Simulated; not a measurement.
# GeSe+ (doublet): one geometry, many settings

Aim: run GeSe+ (doublet) at one geometry under a spread of methods and options, and see what each costs and gives.

The runs use an electronic-structure code, Gaussian basis; the settings change from run to run.

8 further runs of the same task are left out: 4 that didn't finish, 4 set aside as unsound or not needed.

### Step 1. The system

The geometry is a PBE0/def2-TZVP stationary point (not a proven minimum). No spin-orbit coupling is included. The filled d shell of Ge, Se may be among the frozen orbitals whatever the setting's name suggests; the logs give the count.

2 atoms, charge 1, spin multiplicity 2.

Atoms are counted from 1 here; the program's logs count them from 0.

Bond lengths: Ge1–Se2 2.293 Å.

Coordinates:

```csv
atom,x (Å),y (Å),z (Å)
Ge1,0.0000,0.0000,0.0000
Se2,0.0000,0.0000,2.2930
```

### Step 2. BCCD(T) on UHF/STO-3G

Contents of in.yaml:

```yaml
crystal:
  periodic: [false, false, false]
  atoms:
    - {symbol: Ge, position_ang: [0.000000, 0.000000, 0.000000]}
    - {symbol: Se, position_ang: [0.000000, 0.000000, 2.293000]}
basis:
  gaussian: {orbitals: STO-3G}
total_charge: 1
magnetization: {spin_polarized: true, initial_magnetization: 1}
correlation: {method: bccd_t, electrons: outside_noble_gas}
output: {forces: true}
```

Command:

```
> dft run in.yaml --threads 1 --pin off --events-out ev --progress --plain --max-ram 2393MiB
```

The program printed (excerpt; [...] marks lines left out):

```text
Functional definition: HF
  name "HF"
  cite "Fock, Z. Phys. 61, 126 (1930) doi:10.1007/BF01340294"
  parent pbe
[...]
345 factors; integrals over basis functions are off by at most 2.4e-5 eV
[...]
mean field -120412.98873719 eV, -4425.0957172367 hartree, gradient 4.2e-6 eV, S^2 0.781102; 24 other end points of the search recorded, 0 dependent functions left out
determinant -120412.98873719 eV, -4425.0957172367 hartree, with singles and doubles -120414.64053662 eV, -4425.1564197461 hartree
determinant -120411.98278790 eV, -4425.0587492821 hartree, with singles and doubles -120414.27561882 eV, -4425.1430092640 hartree
determinant -120411.87449638 eV, -4425.0547696420 hartree, with singles and doubles -120414.23140965 eV, -4425.1413846071 hartree
determinant -120411.84965748 eV, -4425.0538568293 hartree, with singles and doubles -120414.22581796 eV, -4425.1411791163 hartree
determinant -120411.75341342 eV, -4425.0503199254 hartree, with singles and doubles -120414.19993947 eV, -4425.1402280991 hartree
determinant -120410.64696653 eV, -4425.0096587519 hartree, with singles and doubles -120411.57064541 eV, -4425.0436033250 hartree
determinant -120410.43694725 eV, -4425.0019406858 hartree, with singles and doubles -120411.46705077 eV, -4425.0397962919 hartree
determinant -120410.40492348 eV, -4425.0007638340 hartree, with singles and doubles -120411.19267071 eV, -4425.0297130108 hartree
[...]
determinant -120410.04942759 eV, -4424.9876996010 hartree, with singles and doubles -120411.29151520 eV, -4425.0333454787 hartree
determinant -120412.98873719 eV, -4425.0957172367 hartree, with singles and doubles -120414.64090382 eV, -4425.1564332403 hartree
determinant -120411.98278790 eV, -4425.0587492821 hartree, with singles and doubles -120414.32267084 eV, -4425.1447383941 hartree
determinant -120411.87449638 eV, -4425.0547696420 hartree, with singles and doubles -120414.26883061 eV, -4425.1427598021 hartree
determinant -120411.84965748 eV, -4425.0538568293 hartree, with singles and doubles -120414.22747006 eV, -4425.1412398299 hartree
determinant -120411.75341342 eV, -4425.0503199254 hartree, with singles and doubles -120414.19910305 eV, -4425.1401973616 hartree
28 core orbitals not correlated, not the lowest: weight in the atoms' cores, before any rotation towards them, 0.747 or more for the frozen orbitals, at most 0.246 for the correlated occupied ones
reference -120412.98873719 eV, -4425.0957172367 hartree; 5, 4 occupied and 3, 4 virtual orbitals, 345 factors
second order -1.21219831 eV of doubles, -0.00000000 eV of singles
cycle   1  -1.62823650 eV  change    2.4e-2 eV  update   2.6e-2
[...]
cycle  17  -1.62105629 eV  change    2.7e-8 eV  update   4.0e-8
perturbative correction -0.14209276 eV, -0.0052218128 hartree
[...]
Total energy: -120414.75188625 eV, -4425.1605117693 hartree
Atom 0 at     0.000000     0.000000     0.000000 Å, force     0.000000    -0.000000    -0.006097 eV/Å
Atom 1 at     0.000000     0.000000     2.293000 Å, force     0.000000     0.000000     0.006097 eV/Å
Dipole moment:     0.000000    -0.000000    -0.517784 e Å
```

It took 38 s on 1 thread of AMD EPYC, shared host.

From the report: ⟨S²⟩ of the determinant 0.781 (pure doublet: 0.75); correlation -1.7631 eV; largest double amplitude 0.11.

### Step 3. CCSD on ROHF/cc-pVTZ

Contents of in.yaml:

```yaml
crystal:
  periodic: [false, false, false]
  atoms:
    - {symbol: Ge, position_ang: [0.000000, 0.000000, 0.000000]}
    - {symbol: Se, position_ang: [0.000000, 0.000000, 2.293000]}
basis:
  gaussian: {orbitals: cc-pVTZ}
total_charge: 1
magnetization: {spin_polarized: false, initial_magnetization: 1}
correlation: {method: ccsd, electrons: outside_noble_gas}
```

Launched as before.

The program printed (excerpt; [...] marks lines left out):

```text
Functional definition: HF
  name "HF"
  cite "Fock, Z. Phys. 61, 126 (1930) doi:10.1007/BF01340294"
  parent pbe
[...]
570 factors; integrals over basis functions are off by at most 8.8e-4 eV
[...]
mean field -121771.65380790 eV, -4475.0257376490 hartree, gradient 1.8e-6 eV, S^2 0.750000; 8 other end points of the search recorded, 0 dependent functions left out
[...]
determinant -121771.65380790 eV, -4475.0257376490 hartree, with singles and doubles -121777.55330617 eV, -4475.2425402116 hartree
determinant -121770.49209171 eV, -4474.9830453664 hartree, with singles and doubles -121776.90868520 eV, -4475.2188508276 hartree
28 core orbitals not correlated: weight in the atoms' cores, before any rotation towards them, 1.000 or more for the frozen orbitals, at most 0.000 for the correlated occupied ones
reference -121771.65380790 eV, -4475.0257376490 hartree; 5, 4 occupied and 53, 54 virtual orbitals, 570 factors
second order -5.04261211 eV of doubles, -0.06937601 eV of singles
cycle   1  -5.84084953 eV  change   -2.1e-1 eV  update   2.2e-2
[...]
cycle  10  -5.85534744 eV  change   -2.5e-6 eV  update   6.7e-6
Total energy: -121777.50915534 eV, -4475.2409176984 hartree
```

Wall time 73 s (1 thread of AMD EPYC, shared host).

From the report: correlation -5.8553 eV; T1 0.029; largest double amplitude 0.07.

### Step 4. NEVPT4(SD)(7,7)/STO-3G

Contents of in.yaml:

```yaml
crystal:
  periodic: [false, false, false]
  atoms:
    - {symbol: Ge, position_ang: [0.000000, 0.000000, 0.000000]}
    - {symbol: Se, position_ang: [0.000000, 0.000000, 2.293000]}
basis:
  gaussian: {orbitals: STO-3G}
total_charge: 1
magnetization: {spin_polarized: false, initial_magnetization: 1}
correlation: {method: fic_nevpt4_sd, electrons: valence, active_space: {window: {electrons: 7, orbitals: 7}}}
scf: {lower_state_search: full}
```

Same command.

The program printed (excerpt; [...] marks lines left out):

```text
Functional definition: HF
  name "HF"
  cite "Fock, Z. Phys. 61, 126 (1930) doi:10.1007/BF01340294"
  parent pbe
[...]
345 factors; integrals over basis functions are off by at most 2.4e-5 eV
[...]
mean field -120412.95446620 eV, -4425.0944578008 hartree, gradient 2.0e-6 eV, S^2 0.750000; 13 other end points of the search recorded, 0 dependent functions left out
reference -120412.95446620 eV, -4425.0944578008 hartree; 33, 32 occupied and 3, 4 virtual orbitals, 345 factors
state -120414.71269990 eV, -4425.1590716974 hartree
state -120414.71269990 eV, -4425.1590716974 hartree; corrected -120414.80177969 eV, -4425.1623453194 hartree
Total energy: -120414.80177969 eV, -4425.1623453194 hartree
```

Wall time 18 s (1 thread of AMD EPYC, shared host).

From the report: 608 determinants; active occupations 1.97, 1.92, 1.92, 0.99, 0.10, 0.05, 0.04.

### Step 5. CCSD(T) on UHF/cc-pVTZ

Contents of in.yaml:

```yaml
crystal:
  periodic: [false, false, false]
  atoms:
    - {symbol: Ge, position_ang: [0.000000, 0.000000, 0.000000]}
    - {symbol: Se, position_ang: [0.000000, 0.000000, 2.293000]}
basis:
  gaussian: {orbitals: cc-pVTZ}
total_charge: 1
magnetization: {spin_polarized: true, initial_magnetization: 1}
correlation: {method: ccsd_t, electrons: outside_noble_gas}
scf: {omitted_lower_state_checks: [cluster_reference]}
```

The command is unchanged.

The program printed (excerpt; [...] marks lines left out):

```text
Functional definition: HF
  name "HF"
  cite "Fock, Z. Phys. 61, 126 (1930) doi:10.1007/BF01340294"
  parent pbe
[...]
570 factors; integrals over basis functions are off by at most 8.8e-4 eV
[...]
mean field -121771.77169098 eV, -4475.0300697722 hartree, gradient 9.0e-7 eV, S^2 0.767969; 18 other end points of the search recorded, 0 dependent functions left out
28 core orbitals not correlated: weight in the atoms' cores, before any rotation towards them, 1.000 or more for the frozen orbitals, at most 0.000 for the correlated occupied ones
reference -121771.77169098 eV, -4475.0300697722 hartree; 5, 4 occupied and 53, 54 virtual orbitals, 570 factors
second order -4.97693642 eV of doubles, -0.00000000 eV of singles
cycle   1  -5.47156549 eV  change   -4.9e-1 eV  update   8.4e-2
[...]
cycle  12  -5.74428580 eV  change    2.2e-6 eV  update   6.2e-6
perturbative correction -0.29602394 eV, -0.0108786792 hartree
Total energy: -121777.81200072 eV, -4475.2520470610 hartree
Checks for a lower state left out: cluster_reference
```

It took 84 s on 1 thread of AMD EPYC, shared host.

From the report: ⟨S²⟩ of the determinant 0.768 (pure doublet: 0.75); correlation -6.0403 eV; T1 0.026; largest double amplitude 0.07.

### Step 6. CCSDT(Q) on ROHF/cc-pVDZ

Contents of in.yaml:

```yaml
crystal:
  periodic: [false, false, false]
  atoms:
    - {symbol: Ge, position_ang: [0.000000, 0.000000, 0.000000]}
    - {symbol: Se, position_ang: [0.000000, 0.000000, 2.293000]}
basis:
  gaussian: {orbitals: cc-pVDZ, point_charges: [{charge: -0.50, position_ang: [2.518, -0.247, -0.945]}]}
total_charge: 1
magnetization: {spin_polarized: false, initial_magnetization: 1}
correlation: {method: ccsdt_q, electrons: outside_noble_gas}
```

The command is unchanged.

The program printed (excerpt; [...] marks lines left out):

```text
Functional definition: HF
  name "HF"
  cite "Fock, Z. Phys. 61, 126 (1930) doi:10.1007/BF01340294"
  parent pbe
[...]
1051 factors; integrals over basis functions are off by at most 1.4e-7 eV
[...]
mean field -121770.37852646 eV, -4474.9788719204 hartree, gradient 7.3e-6 eV, S^2 0.750000; 10 other end points of the search recorded, 0 dependent functions left out
[...]
determinant -121770.37852646 eV, -4474.9788719204 hartree, with singles and doubles -121775.04328542 eV, -4475.1502986504 hartree
determinant -121770.28632203 eV, -4474.9754834699 hartree, with singles and doubles -121774.93677643 eV, -4475.1463845169 hartree
determinant -121769.22784601 eV, -4474.9365851939 hartree, with singles and doubles -121774.37330807 eV, -4475.1256774368 hartree
determinant -121770.37852646 eV, -4474.9788719204 hartree, with singles and doubles -121775.04434468 eV, -4475.1503375773 hartree
determinant -121770.28632203 eV, -4474.9754834699 hartree, with singles and doubles -121774.93686068 eV, -4475.1463876133 hartree
28 core orbitals not correlated: weight in the atoms' cores, before any rotation towards them, 1.000 or more for the frozen orbitals, at most 0.000 for the correlated occupied ones
reference -121770.37852646 eV, -4474.9788719204 hartree; 5, 4 occupied and 21, 22 virtual orbitals, 1051 factors
second order -3.86730125 eV of doubles, -0.05787871 eV of singles
cycle   1  -4.40659600 eV  change   -4.8e-1 eV  update   9.5e-2
[...]
cycle  28  -4.87841379 eV  change   -1.9e-7 eV  update   7.6e-7
perturbative correction -0.01150562 eV, -0.0004228238 hartree
Total energy: -121775.26844588 eV, -4475.1585731444 hartree
```

Wall time 70 s (1 thread of AMD EPYC, shared host); peak memory 0.26 GiB.

From the report: correlation -4.8899 eV; T1 0.036; largest double amplitude 0.09.

### Step 7. All runs side by side

```csv
level,correlated,functions,energy (eV),time
BCCD(T) on UHF/STO-3G,outside noble gas,36,-120414.7519,38 s
CCSD on ROHF/cc-pVTZ,outside noble gas,86,-121777.5092,73 s
"NEVPT4(SD)(7,7)/STO-3G",valence,36,-120414.8018,18 s
CCSD(T) on UHF/cc-pVTZ,outside noble gas,86,-121777.8120,84 s
CCSDT(Q) on ROHF/cc-pVDZ (beside a point charge),outside noble gas,54,-121775.2684,70 s
```

### Step 8. Outcome

```
quantity                         value
    runs                             5
quickest  NEVPT4(SD)(7,7)/STO-3G, 18 s
 slowest  CCSD(T) on UHF/cc-pVTZ, 84 s
```

Total energies in different bases, with other cores or another treatment of relativity can't be set against each other. CCSD(T) on UHF/cc-pVTZ took 5 times as long as NEVPT4(SD)(7,7)/STO-3G; the jobs differ in more than the method.
